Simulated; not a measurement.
# Cs2HfTe3: what a guessed cell relaxes into, part 3 of 3

Aim: relax a trial structure of Cs2HfTe3 and see where it ends.

DFT PBE, scalar-relativistic, plane waves, PAW. The steps go on from the part before.

**4. Final relaxation**

The end of the coarse run is made exact in the group found at a tolerance of 0.06 Å and reduced to its primitive cell.

Input file input.yaml:

```yaml
crystal:
  lattice:
    - [6.9081756891, 0.0, 0.0]
    - [-3.4540878445, 5.9826556406, 0.0]
    - [0.0, 0.0, 6.1513405817]
  atoms:
    - { symbol: Cs, position: [0.6666666667, 0.3333333333, 0.5] }
    - { symbol: Cs, position: [0.3333333333, 0.6666666667, 0.5] }
    - { symbol: Hf, position: [0.0, 0.0, 0.5] }
    - { symbol: Te, position: [0.0, 0.5, 0.0] }
    - { symbol: Te, position: [0.5, 0.5, 0.0] }
    - { symbol: Te, position: [0.5, 0.0, 0.0] }
basis:
  ecutwfc: 420
kpoints:
  mp_grid: { grid: [6, 6, 6] }
hamiltonian:
  xc: pbe
scf:
  occupations: { method: gaussian, width: 0.1 }
output:
  forces: true
  stress: true
  eigenvalues: true
relax:
  adjacent_minimum: "off"
  f_tol: 0.01
  max_steps: 80
  cell: { stress_tol: 0.05 }
```

Launch:

```bash
dft run input.yaml --threads 1 --pin off --max-ram 2560MiB --backend cpu --events-out ev --progress --plain --runs-dir out
```

The program printed:

```text
Warning: RAYON_NUM_THREADS=1 ignored (pool sized by the plan → 1); use --threads N
Engine: dft, aarch64-unknown-linux-gnu
Pseudopotentials: kind: paw
Pseudopotential: Cs, paw, valence charge 9, recommended cutoff 420 eV (normal), Cs.paw
Pseudopotential: Hf, paw, valence charge 26, recommended cutoff 420 eV (normal), Hf.paw
Pseudopotential: Te, paw, valence charge 16, recommended cutoff 420 eV (normal), Te.paw
Functional definition: PBE
  parameter kappa = 0.804
  parameter beta = 0.06672455060314922
  exchange = pbe_x(kappa = kappa, mu = beta*pi^2/3)
  correlation = pbe_c(beta = beta)
Crystal: 6 atoms, lattice volume = 254.230 Å³
Basis set: ecut = 420 eV, 5037 PW (Γ), exchange–correlation on 96×96×90 points (8 copies of the dense FFT grid, shifted against one another)
Bands: 56, of which v1, the nominal top of the filled ones, is band 46 counted from 1 (45 counted from 0)
Symmetry: 24 space group operations
Space group: P6/mmm (ITA 191), of the structure as read, at distance tolerance 6.3e-5 Å
k-points: 28 of 216
Non-local potential: Cs, projectors of the file, l = 0: 3, l = 1: 2, l = 2: 2, l = 3: 2
Non-local potential: Hf, projectors of the file, l = 0: 3, l = 1: 2, l = 2: 2, l = 3: 3
Non-local potential: Te, projectors of the file, l = 0: 2, l = 1: 2, l = 2: 2, l = 3: 2
PAW form: soft (Blöchl's): semilocal exchange-correlation on the pseudo side does not see the compensation charge
PAW one-centre angular grid: Cs, 194 points (default); XC on 64 Gauss nodes
PAW one-centre angular grid: Hf, 590 points (default); XC on 64 Gauss nodes
PAW one-centre angular grid: Te, 590 points (default); XC on 64 Gauss nodes
Initial density: superposition of atomic densities (neutral atoms: chi_scale 0, normalization atom), corrected by the library's trained network
Initial wavefunctions: pseudopotential atomic-orbital guess
Functional: x = pbe(κ = 0.804, μ = 0.2195149727645171), c = pbe(β = 0.06672455060314922)
SCF iter   1: F=—  HF=-47999.547063 eV  |F-HF|=—  |Δ(HF+E_count)|=         —  Δρ=9.74e-3  dr2=1.51e0  ethr=1.77e-3  ⟨swp⟩=8.9  Hψ=6301  notcnv=0
preconditioner: auto → LDOS  [metal: Δε(μ)=0.005 eV  Ē_g=9.477 eV  σ=0.100 eV  W_gap=0.03  n_scr=58 (ndim 8)  ℏωp=16.5 eV  f_vac=0.031  D(μ)=12.09/eV (n_scr^D=106)  β→1.0]
SCF iter   2: F=—  HF=-47999.396132 eV  |F-HF|=—  |Δ(HF+E_count)|=   1.51e-1  Δρ=5.93e-3  dr2=1.06e-1  ethr=1.64e-3  ⟨swp⟩=2.9  Hψ=1979  notcnv=0  defer=26
SCF iter   3: F=—  HF=-47999.401482 eV  |F-HF|=—  |Δ(HF+E_count)|=   5.35e-3  Δρ=7.29e-3  dr2=1.43e-1  ethr=1.15e-4  ⟨swp⟩=2.0  Hψ=3075  notcnv=0  defer=25
SCF iter   4: F=—  HF=-47999.378587 eV  |F-HF|=—  |Δ(HF+E_count)|=   2.29e-2  Δρ=1.29e-3  dr2=8.05e-3  ethr=1.15e-4  ⟨swp⟩=2.0  Hψ=2988  notcnv=0  defer=25
SCF iter   5: F=—  HF=-47999.378059 eV  |F-HF|=—  |Δ(HF+E_count)|=   5.27e-4  Δρ=5.74e-4  dr2=2.24e-3  ethr=8.75e-6  ⟨swp⟩=1.9  Hψ=1613  notcnv=0  defer=25
SCF iter   6: F=—  HF=-47999.377832 eV  |F-HF|=—  |Δ(HF+E_count)|=   2.28e-4  Δρ=2.49e-4  dr2=1.46e-4  ethr=2.44e-6  ⟨swp⟩=2.0  Hψ=2400  notcnv=0  defer=25
SCF iter   7: F=—  HF=-47999.377873 eV  |F-HF|=—  |Δ(HF+E_count)|=   4.18e-5  Δρ=1.79e-4  dr2=2.04e-4  ethr=1.59e-7  ⟨swp⟩=2.5  Hψ=2882  notcnv=0  defer=25
SCF iter   8: F=—  HF=-47999.377879 eV  |F-HF|=—  |Δ(HF+E_count)|=   5.47e-6  Δρ=1.03e-4  dr2=6.74e-5  ethr=1.59e-7  ⟨swp⟩=2.0  Hψ=2078  notcnv=0  defer=25
SCF iter   9: F=—  HF=-47999.377808 eV  |F-HF|=—  |Δ(HF+E_count)|=   7.14e-5  Δρ=4.29e-5  dr2=1.57e-5  ethr=7.33e-8  ⟨swp⟩=2.0  Hψ=2277  notcnv=0  defer=25
SCF iter  10: F=—  HF=-47999.377808 eV  |F-HF|=—  |Δ(HF+E_count)|=   8.92e-7  Δρ=9.65e-6  dr2=2.76e-7  ethr=1.71e-8  ⟨swp⟩=2.1  Hψ=1767  notcnv=0  defer=25
SCF iter  11: F=-47999.377809 eV  HF=-47999.377809 eV  |F-HF|=1.12e-8  |Δ(HF+E_count)|=   2.43e-7  Δρ=2.92e-6  dr2=3.82e-8  ethr=1.09e-10  ⟨swp⟩=11.7  Hψ=6801  notcnv=0
SCF 1 converged in 11 iterations: F = -47999.377809 eV  dr2 = 3.82e-8
relax step   1: F+E_penalty+E_count = -47999.37780872 eV  Δ(F+E_penalty+E_count) = +0.000e0 eV  max|allowed force component| = 3.469e-18 eV/Å  Δτ_max = 0.0000 Å  P = -0.037 GPa  Ω = 254.230 Å³  (11 SCF iters, dr2 threshold 1.00e-7 eV, accepted)
Crystal: 6 atoms, lattice volume = 253.713 Å³
Basis set: ecut = 420 eV, 4977 PW (Γ), exchange–correlation on 96×96×90 points (8 copies of the dense FFT grid, shifted against one another)
Initial density: handed on by an earlier stage of this run
Initial wavefunctions: those handed on with the density
iter 1 solved again at ethr=1.98e-4 eV; its pass at ethr=3.10e-3 eV (dr2=1.82e-1 eV) is discarded
SCF iter   1: F=—  HF=-47999.425338 eV  |F-HF|=—  |Δ(HF+E_count)|=         —  Δρ=3.97e-3  dr2=1.83e-1  ethr=1.98e-4  ⟨swp⟩=1.0  Hψ=7768  notcnv=0
preconditioner: auto → LDOS  [metal: Δε(μ)=0.020 eV  Ē_g=9.441 eV  σ=0.100 eV  W_gap=0.11  n_scr=58 (ndim 8)  ℏωp=16.5 eV  f_vac=0.032  D(μ)=12.37/eV (n_scr^D=106)  β→1.0]
SCF iter   2: F=—  HF=-47999.417330 eV  |F-HF|=—  |Δ(HF+E_count)|=   8.01e-3  Δρ=3.20e-3  dr2=3.08e-2  ethr=1.98e-4  ⟨swp⟩=1.0  Hψ=1568  notcnv=0
SCF iter   3: F=—  HF=-47999.413716 eV  |F-HF|=—  |Δ(HF+E_count)|=   3.61e-3  Δρ=6.01e-4  dr2=2.46e-3  ethr=3.35e-5  ⟨swp⟩=2.0  Hψ=1754  notcnv=0
SCF iter   4: F=—  HF=-47999.413397 eV  |F-HF|=—  |Δ(HF+E_count)|=   3.19e-4  Δρ=3.73e-4  dr2=1.23e-3  ethr=2.67e-6  ⟨swp⟩=2.0  Hψ=1969  notcnv=0
SCF iter   5: F=—  HF=-47999.413353 eV  |F-HF|=—  |Δ(HF+E_count)|=   4.37e-5  Δρ=2.37e-4  dr2=4.36e-4  ethr=1.33e-6  ⟨swp⟩=2.0  Hψ=2193  notcnv=0
SCF iter   6: F=—  HF=-47999.413225 eV  |F-HF|=—  |Δ(HF+E_count)|=   1.29e-4  Δρ=1.84e-4  dr2=3.36e-4  ethr=4.74e-7  ⟨swp⟩=2.0  Hψ=1861  notcnv=0
SCF iter   7: F=—  HF=-47999.413197 eV  |F-HF|=—  |Δ(HF+E_count)|=   2.79e-5  Δρ=6.32e-5  dr2=2.17e-5  ethr=3.65e-7  ⟨swp⟩=1.6  Hψ=1593  notcnv=0
SCF iter   8: F=—  HF=-47999.413204 eV  |F-HF|=—  |Δ(HF+E_count)|=   7.05e-6  Δρ=2.43e-5  dr2=3.40e-6  ethr=2.36e-8  ⟨swp⟩=2.0  Hψ=2301  notcnv=0
SCF iter   9: F=—  HF=-47999.413206 eV  |F-HF|=—  |Δ(HF+E_count)|=   2.55e-6  Δρ=9.75e-6  dr2=6.97e-7  ethr=3.70e-9  ⟨swp⟩=2.0  Hψ=2391  notcnv=0
SCF iter  10: F=-47999.413207 eV  HF=-47999.413207 eV  |F-HF|=2.95e-9  |Δ(HF+E_count)|=   1.68e-7  Δρ=3.19e-6  dr2=2.74e-8  ethr=6.52e-10  ⟨swp⟩=5.8  Hψ=5806  notcnv=0
SCF 2 converged in 10 iterations: F = -47999.413207 eV  dr2 = 2.74e-8
relax step   2: F+E_penalty+E_count = -47999.41320664 eV  Δ(F+E_penalty+E_count) = -3.540e-2 eV  max|allowed force component| = 5.590e-18 eV/Å  Δτ_max = 0.0000 Å  P = -0.159 GPa  Ω = 253.713 Å³  energy of the carried Pulay correction = +8.445e-5 eV  (10 SCF iters, dr2 threshold 6.00e-7 eV, accepted)
Crystal: 6 atoms, lattice volume = 250.519 Å³
Basis set: ecut = 420 eV, 4917 PW (Γ), exchange–correlation on 96×96×90 points (8 copies of the dense FFT grid, shifted against one another)
iter 1 solved again at ethr=5.41e-4 eV; its pass at ethr=3.10e-3 eV (dr2=4.98e-1 eV) is discarded
SCF iter   1: F=—  HF=-47999.449919 eV  |F-HF|=—  |Δ(HF+E_count)|=         —  Δρ=6.13e-3  dr2=4.98e-1  ethr=5.41e-4  ⟨swp⟩=1.0  Hψ=8154  notcnv=0
preconditioner: auto → LDOS  [metal: Δε(μ)=0.015 eV  Ē_g=9.461 eV  σ=0.100 eV  W_gap=0.09  n_scr=58 (ndim 8)  ℏωp=16.6 eV  f_vac=0.032  D(μ)=13.24/eV (n_scr^D=132)  β→1.0]
SCF iter   2: F=—  HF=-47999.428672 eV  |F-HF|=—  |Δ(HF+E_count)|=   2.12e-2  Δρ=3.78e-3  dr2=3.89e-2  ethr=5.41e-4  ⟨swp⟩=1.0  Hψ=1568  notcnv=0
SCF iter   3: F=—  HF=-47999.424284 eV  |F-HF|=—  |Δ(HF+E_count)|=   4.39e-3  Δρ=8.86e-4  dr2=4.26e-3  ethr=4.23e-5  ⟨swp⟩=2.0  Hψ=2050  notcnv=0
SCF iter   4: F=—  HF=-47999.423745 eV  |F-HF|=—  |Δ(HF+E_count)|=   5.39e-4  Δρ=3.56e-4  dr2=9.93e-4  ethr=4.63e-6  ⟨swp⟩=1.8  Hψ=1639  notcnv=0
SCF iter   5: F=—  HF=-47999.423760 eV  |F-HF|=—  |Δ(HF+E_count)|=   1.51e-5  Δρ=2.30e-4  dr2=3.32e-4  ethr=1.08e-6  ⟨swp⟩=2.1  Hψ=2413  notcnv=0
SCF iter   6: F=—  HF=-47999.423624 eV  |F-HF|=—  |Δ(HF+E_count)|=   1.36e-4  Δρ=1.98e-4  dr2=4.02e-4  ethr=3.61e-7  ⟨swp⟩=2.0  Hψ=2435  notcnv=0
SCF iter   7: F=—  HF=-47999.423599 eV  |F-HF|=—  |Δ(HF+E_count)|=   2.48e-5  Δρ=7.60e-5  dr2=3.90e-5  ethr=3.61e-7  ⟨swp⟩=1.5  Hψ=1584  notcnv=0
SCF iter   8: F=—  HF=-47999.423603 eV  |F-HF|=—  |Δ(HF+E_count)|=   3.66e-6  Δρ=2.67e-5  dr2=6.49e-6  ethr=4.23e-8  ⟨swp⟩=2.0  Hψ=2276  notcnv=0
SCF iter   9: F=-47999.423605 eV  HF=-47999.423605 eV  |F-HF|=5.53e-8  |Δ(HF+E_count)|=   1.75e-6  Δρ=9.89e-6  dr2=3.72e-7  ethr=4.39e-10  ⟨swp⟩=5.5  Hψ=7183  notcnv=0
SCF 3 converged in 9 iterations: F = -47999.423605 eV  dr2 = 3.72e-7
relax step   3: F+E_penalty+E_count = -47999.42360457 eV  Δ(F+E_penalty+E_count) = -1.040e-2 eV  max|allowed force component| = 6.939e-18 eV/Å  Δτ_max = 0.0000 Å  P = -0.025 GPa  Ω = 250.519 Å³  energy of the carried Pulay correction = +3.780e-4 eV  (9 SCF iters, dr2 threshold 4.04e-7 eV, accepted)
Initial wavefunctions: pseudopotential atomic-orbital guess (no wavefunctions were taken with the density)
iter 1 solved again at ethr=2.28e-7 eV; its pass at ethr=3.10e-3 eV (dr2=2.10e-4 eV) is discarded
SCF iter   1: F=—  HF=-47999.422807 eV  |F-HF|=—  |Δ(HF+E_count)|=         —  Δρ=9.20e-5  dr2=1.11e-6  ethr=2.28e-7  ⟨swp⟩=4.1  Hψ=10478  notcnv=0
preconditioner: auto → LDOS  [metal: Δε(μ)=0.004 eV  Ē_g=9.484 eV  σ=0.100 eV  W_gap=0.02  n_scr=58 (ndim 8)  ℏωp=16.6 eV  f_vac=0.032  D(μ)=11.32/eV (n_scr^D=94)  β→1.0]
SCF iter   2: F=—  HF=-47999.423229 eV  |F-HF|=—  |Δ(HF+E_count)|=   4.22e-4  Δρ=1.81e-5  dr2=1.08e-6  ethr=1.21e-9  ⟨swp⟩=2.6  Hψ=2936  notcnv=0
SCF iter   3: F=—  HF=-47999.423229 eV  |F-HF|=—  |Δ(HF+E_count)|=   1.83e-7  Δρ=1.02e-5  dr2=3.40e-7  ethr=1.18e-9  ⟨swp⟩=2.1  Hψ=2815  notcnv=0
SCF iter   4: F=—  HF=-47999.423229 eV  |F-HF|=—  |Δ(HF+E_count)|=   3.05e-8  Δρ=3.89e-6  dr2=5.23e-8  ethr=3.70e-10  ⟨swp⟩=2.0  Hψ=2074  notcnv=0
SCF iter   5: F=—  HF=-47999.423229 eV  |F-HF|=—  |Δ(HF+E_count)|=   1.34e-8  Δρ=1.87e-6  dr2=1.73e-8  ethr=5.68e-11  ⟨swp⟩=2.0  Hψ=2868  notcnv=0
SCF iter   6: F=—  HF=-47999.423229 eV  |F-HF|=—  |Δ(HF+E_count)|=   2.20e-9  Δρ=8.86e-7  dr2=7.83e-9  ethr=1.88e-11  ⟨swp⟩=2.1  Hψ=2787  notcnv=0
SCF iter   7: F=—  HF=-47999.423229 eV  |F-HF|=—  |Δ(HF+E_count)|=   1.26e-9  Δρ=5.49e-7  dr2=1.98e-9  ethr=8.51e-12  ⟨swp⟩=2.0  Hψ=1947  notcnv=0
SCF iter   8: F=—  HF=-47999.423229 eV  |F-HF|=—  |Δ(HF+E_count)|=   1.01e-9  Δρ=2.31e-7  dr2=4.45e-10  ethr=2.15e-12  ⟨swp⟩=2.0  Hψ=1826  notcnv=0
SCF iter   9: F=-47999.423229 eV  HF=-47999.423229 eV  |F-HF|=3.64e-11  |Δ(HF+E_count)|=  2.18e-11  Δρ=5.69e-8  dr2=1.18e-11  ethr=1.00e-12  ⟨swp⟩=4.3  Hψ=5835  notcnv=0
SCF 4 converged in 9 iterations: F = -47999.423229 eV  dr2 = 1.18e-11
relax step   4: F+E_penalty+E_count = -47999.42322866 eV  Δ(F+E_penalty+E_count) = +3.759e-4 eV  max|allowed force component| = 4.433e-18 eV/Å  Δτ_max = 0.0000 Å  P = -0.025 GPa  Ω = 250.519 Å³  stress off target by 4.13e-2 GPa  SCF on the basis re-selected at this cell (its energy is not comparable with the rows above)  (9 SCF iters)
basis re-selected at this cell: Δ(F+E_penalty+E_count) = +3.759e-4 eV, ΔP = -0.000 GPa vs the last step (what re-selecting the basis moved, of the pressure what is left beyond the Pulay correction that the steps carried, after the strain that the cell walked since its last selection, with what the two solves' SCF thresholds leave and, on support functions, any second-order correction that the steps lacked; it is no measure of the basis error at this ecutwfc). This SCF's stress stands 4.13e-2 GPa from its target on what of the cell is left free (relax.cell.stress_tol is 5.00e-2 GPa) and its largest allowed force component is 4.43e-18 eV/Å (relax.f_tol is 1.00e-2 eV/Å): within both
SCF converged after 9 iterations
Free energy (F): -47999.423229 eV
Harris-Foulkes:  -47999.423229 eV  (|F-HF|=3.64e-11)
Internal energy: -47999.366657 eV  (E = F + TS)
E sigma→0 (E₀):  -47999.394943 eV
Entropy (-TS):   -0.056572 eV (-9.429 meV/atom)
Fermi energy:    7.348310 eV
--- Per-component energies (eV) ---
  E_band       = -1235.307214
  E_kinetic    = 1245.710507
  E_local      = -12378.111802  (includes V_loc(G=0)·N_el)
  E_nonlocal   = -2114.936104
  E_hartree    = 6299.202888
  E_xc         = -1017.858451
  E_vxc        = -826.155634  (∫ρ·V_xc dr)
  E_paw        = -31047.849675  (= ΣΔE_a)
  E_vpaw       = 239.780957  (= ΣTr[D̂ρ^β])
  E_aug_tail   = -0.000592  (compensation charges beyond the density's cutoff)
  E_ewald      = -8985.523427
  E_smearing   = -0.056572  (= −TS)
  E_closure    = 0.000000  (closes the sum)
  Σ components = -47999.423229   (vs F -47999.423229, Δ=0.00e0)
--- Forces (eV/Å), atoms counted from 1 ---
  atom   1  Cs     0.00000000    -0.00000000     0.00000000
  atom   2  Cs    -0.00000000     0.00000000     0.00000000
  atom   3  Hf    -0.00000000     0.00000000     0.00000000
  atom   4  Te    -0.00000000     0.00000000     0.00000000
  atom   5  Te    -0.00000000     0.00000000     0.00000000
  atom   6  Te     0.00000000     0.00000000     0.00000000
  max |Σ_I F_I| component: 3.47e-18 eV/Å
--- Stress (GPa, compression-positive) ---
       -0.017045       0.000000       0.000000
        0.000000      -0.017045       0.000000
        0.000000       0.000000      -0.041333
  P = ⅓ Tr σ = -0.0251 GPa (-0.251 kbar)
--- Band table (eV; the first three rows and the last of 28) ---
  k-point 0: bands = ["-57.0528", "-29.2816", "-29.2736", "-29.2736", "-29.2561", "-29.2561", "-29.2393", "-29.1604", "-29.1510", "-29.1510", "-29.0975", "-29.0975", "-29.0939", "-29.0801", "-29.0698", "-29.0698", "-25.8359", "-25.4784", "-25.4784", "-14.6071", "-14.4098", "-7.0796", "-7.0659", "-7.0659", "-7.0181", "-7.0181", "-6.9135", "-6.9133", "-4.2400", "-2.6940", "-2.6940", "-1.6924", "-1.5732", "-1.5732", "-1.2282", "-1.1817", "-1.1817", "2.6342", "4.4487", "4.4487", "4.9248", "5.4939", "5.9097", "5.9097", "7.2630", "7.3441", "7.3441", "7.7374", "7.7374", "8.7510", "9.0418", "9.0418", "10.0610", "10.0610", "10.8852", "11.5628"]
  k-point 1: bands = ["-57.0528", "-29.2816", "-29.2736", "-29.2736", "-29.2561", "-29.2561", "-29.2393", "-29.1604", "-29.1510", "-29.1510", "-29.0975", "-29.0975", "-29.0939", "-29.0801", "-29.0698", "-29.0698", "-25.8359", "-25.4784", "-25.4784", "-14.6065", "-14.4095", "-7.0796", "-7.0659", "-7.0659", "-7.0181", "-7.0181", "-6.9135", "-6.9133", "-4.3115", "-2.6406", "-2.6406", "-1.6571", "-1.6571", "-1.5275", "-1.2698", "-1.1783", "-1.1783", "2.7598", "4.4118", "4.4118", "4.6039", "5.6423", "6.0580", "6.0580", "7.3074", "7.4286", "7.4286", "7.7488", "7.7488", "8.7569", "8.9954", "8.9954", "9.9188", "9.9188", "10.1469", "11.9635"]
  k-point 2: bands = ["-57.0528", "-29.2816", "-29.2736", "-29.2736", "-29.2561", "-29.2561", "-29.2393", "-29.1604", "-29.1510", "-29.1510", "-29.0975", "-29.0975", "-29.0939", "-29.0801", "-29.0698", "-29.0698", "-25.8359", "-25.4784", "-25.4784", "-14.6054", "-14.4088", "-7.0796", "-7.0659", "-7.0659", "-7.0181", "-7.0181", "-6.9135", "-6.9133", "-4.4377", "-2.4974", "-2.4974", "-1.8594", "-1.8594", "-1.3483", "-1.1945", "-1.1717", "-1.1717", "3.0192", "4.0791", "4.3414", "4.3414", "5.8444", "6.3776", "6.3776", "7.4259", "7.6113", "7.6113", "7.7836", "7.7836", "8.7687", "8.9148", "8.9148", "9.2313", "9.6461", "9.6461", "11.1638"]
  k-point 27: bands = ["-57.0528", "-29.2716", "-29.2716", "-29.2692", "-29.2601", "-29.2536", "-29.2536", "-29.1557", "-29.1557", "-29.1509", "-29.0977", "-29.0958", "-29.0958", "-29.0751", "-29.0751", "-29.0702", "-25.8359", "-25.4785", "-25.4785", "-14.5077", "-14.5077", "-7.0796", "-7.0659", "-7.0659", "-7.0181", "-7.0181", "-6.9137", "-6.9133", "-3.7303", "-3.7303", "-2.4538", "-2.1775", "-1.6004", "-1.6004", "-1.0127", "-1.0127", "-0.9832", "4.7775", "4.7775", "4.9027", "5.1941", "5.1941", "5.3905", "6.5270", "6.9776", "6.9776", "7.3061", "7.3061", "7.6476", "7.7296", "7.7296", "7.8159", "9.8023", "9.8023", "10.1082", "11.7368"]
--- Relaxed structure (3 steps of the walk, 3 accepted, 1 SCFs on fresh bases) ---
  F+E_penalty+E_count = -47999.42322866 eV   max|allowed force component| = 4.433e-18 eV/Å   (the final SCF, on the basis selected at the relaxed cell)
  cell:  # Å, volume = 250.5188 Å³
    - [6.763443582935505, -2.8262735185899556e-11, 0.0]
    - [-3.381721791443276, 5.857313959899122, 0.0]
    - [0.0, 0.0, 6.323740410688861]
  atoms:
    - { symbol: Cs, position: [0.666666666666667, 0.33333333333333337, 0.5] }
    - { symbol: Cs, position: [0.3333333333333333, 0.6666666666666669, 0.5] }
    - { symbol: Hf, position: [2.7045077950375106e-35, 1.6543054768031317e-35, 0.5] }
    - { symbol: Te, position: [0.0, 0.5000000000000001, 0.0] }
    - { symbol: Te, position: [0.5, 0.5000000000000001, 0.0] }
    - { symbol: Te, position: [0.5000000000000001, 0.0, 0.0] }
```

Wall time 1.8 min (1 thread of Arm Neoverse V2, shared host); peak memory 0.68 GiB.

Step by step:

| step | energy from step 1 (eV/cell) | largest force component (eV/Å) | pressure (GPa) | volume (Å³) |
| --- | --- | --- | --- | --- |
| 1 | 0.0000 | 0.0000 | -0.04 | 254.23 |
| 2 | -0.0354 | 0.0000 | -0.16 | 253.71 |
| 3 | -0.0458 | 0.0000 | -0.02 | 250.52 |
| 4 | -0.0454 | 0.0000 | -0.03 | 250.52 |

Step 1 is the start. Step 4 repeats the geometry before it on a plane-wave basis chosen anew for that cell, so its energy need not be comparable with the rows above.

|  | before | after | change |
| --- | --- | --- | --- |
| a (Å) | 6.908 | 6.763 | -2.1 % |
| b (Å) | 6.908 | 6.763 | -2.1 % |
| c (Å) | 6.151 | 6.324 | +2.8 % |
| volume (Å³/atom) | 42.37 | 41.75 | -1.5 % |
| shortest distance (Å) | 3.454 | 3.382 | -2.1 % |
| space group (0.01 Å) | P6/mmm | P6/mmm | same |

Forces and stress were held to the start's 24 operations: a distortion of lower symmetry was not tested.

**5. Changed: mp_grid.grid [5, 5, 5]**

Input file input.yaml:

```yaml
crystal:
  lattice:
    - [6.7634435829, 0.0, 0.0]
    - [-3.3817217914, 5.8573139599, 0.0]
    - [0.0, 0.0, 6.3237404107]
  atoms:
    - { symbol: Cs, position: [0.6666666667, 0.3333333333, 0.5] }
    - { symbol: Cs, position: [0.3333333333, 0.6666666667, 0.5] }
    - { symbol: Hf, position: [0.0, 0.0, 0.5] }
    - { symbol: Te, position: [0.0, 0.5, 0.0] }
    - { symbol: Te, position: [0.5, 0.5, 0.0] }
    - { symbol: Te, position: [0.5, 0.0, 0.0] }
basis:
  ecutwfc: 420
kpoints:
  mp_grid: { grid: [5, 5, 5] }
hamiltonian:
  xc: pbe
scf:
  occupations: { method: gaussian, width: 0.1 }
output:
  forces: true
  eigenvalues: true
  stress: true
```

Launch:

```bash
dft run input.yaml --threads 1 --pin off --max-ram 2560MiB --backend cpu --events-out ev --progress --plain --runs-dir out
```

The program printed, cut to the lines that bear on the results:

```text
Warning: RAYON_NUM_THREADS=1 ignored (pool sized by the plan → 1); use --threads N
[...]
Pseudopotentials: kind: paw
Pseudopotential: Cs, paw, valence charge 9, recommended cutoff 420 eV (normal), Cs.paw
Pseudopotential: Hf, paw, valence charge 26, recommended cutoff 420 eV (normal), Hf.paw
Pseudopotential: Te, paw, valence charge 16, recommended cutoff 420 eV (normal), Te.paw
Functional definition: PBE
[...]
Crystal: 6 atoms, lattice volume = 250.519 Å³
[...]
  atom   3  Hf    -0.00000000     0.00000000     0.00000000
  atom   4  Te    -0.00000000    -0.00000000     0.00000000
  atom   5  Te     0.00000000     0.00000000     0.00000000
  atom   6  Te     0.00000000     0.00000000     0.00000000
[...]
--- Stress (GPa, compression-positive) ---
       -0.342836      -0.000000      -0.000000
       -0.000000      -0.342836       0.000000
       -0.000000       0.000000       0.443537
  P = ⅓ Tr σ = -0.0807 GPa (-0.807 kbar)
--- Band table (eV; the first three rows and the last of 15) ---
[...]
```

Run time: 13 s. Hardware: 1 thread of Arm Neoverse V2, shared host; peak memory 0.57 GiB.

```tsv
run	ending	energy change	pressure (GPa)	gap (eV)	force (eV/Å)	cycles	time
step 4	converged	0	0.0	0.00	0.00	-	1.8 min
variant	converged	-17.0 meV/atom	-0.1	0.00	0.00	11	13 s
```

Changing the k-point mesh moves the energy by -17.0 meV/atom. The energy is not variational in the mesh, so the sign tells nothing. These settings are too coarse to quote as the system's properties.

**6. Summary of results**

What follows sums up all 3 parts. Changes of volume or cell count from the first structure of part 1.

```
                              quantity                                                                       value
symmetry at the end (tolerance 0.05 Å)                                                space group P6/mmm (No. 191)
                     conventional cell  a = 6.763 Å, b = 6.763 Å, c = 6.324 Å, α = 90.00°, β = 90.00°, γ = 120.00°
                                volume                                                               41.75 Å³/atom
              energy over the elements                                                               +0.56 eV/atom
                       gap on the mesh                                                                none (metal)
```

The space group P6/mmm (No. 191) is kept, and the volume per atom grows by 13.7 % from the first guess. The formation energy is positive, so the separate elements lie lower. No finished test with a distortion of lower symmetry is shown, so the end may be a saddle point. The runs treat Hf, Te without spin-orbit coupling.
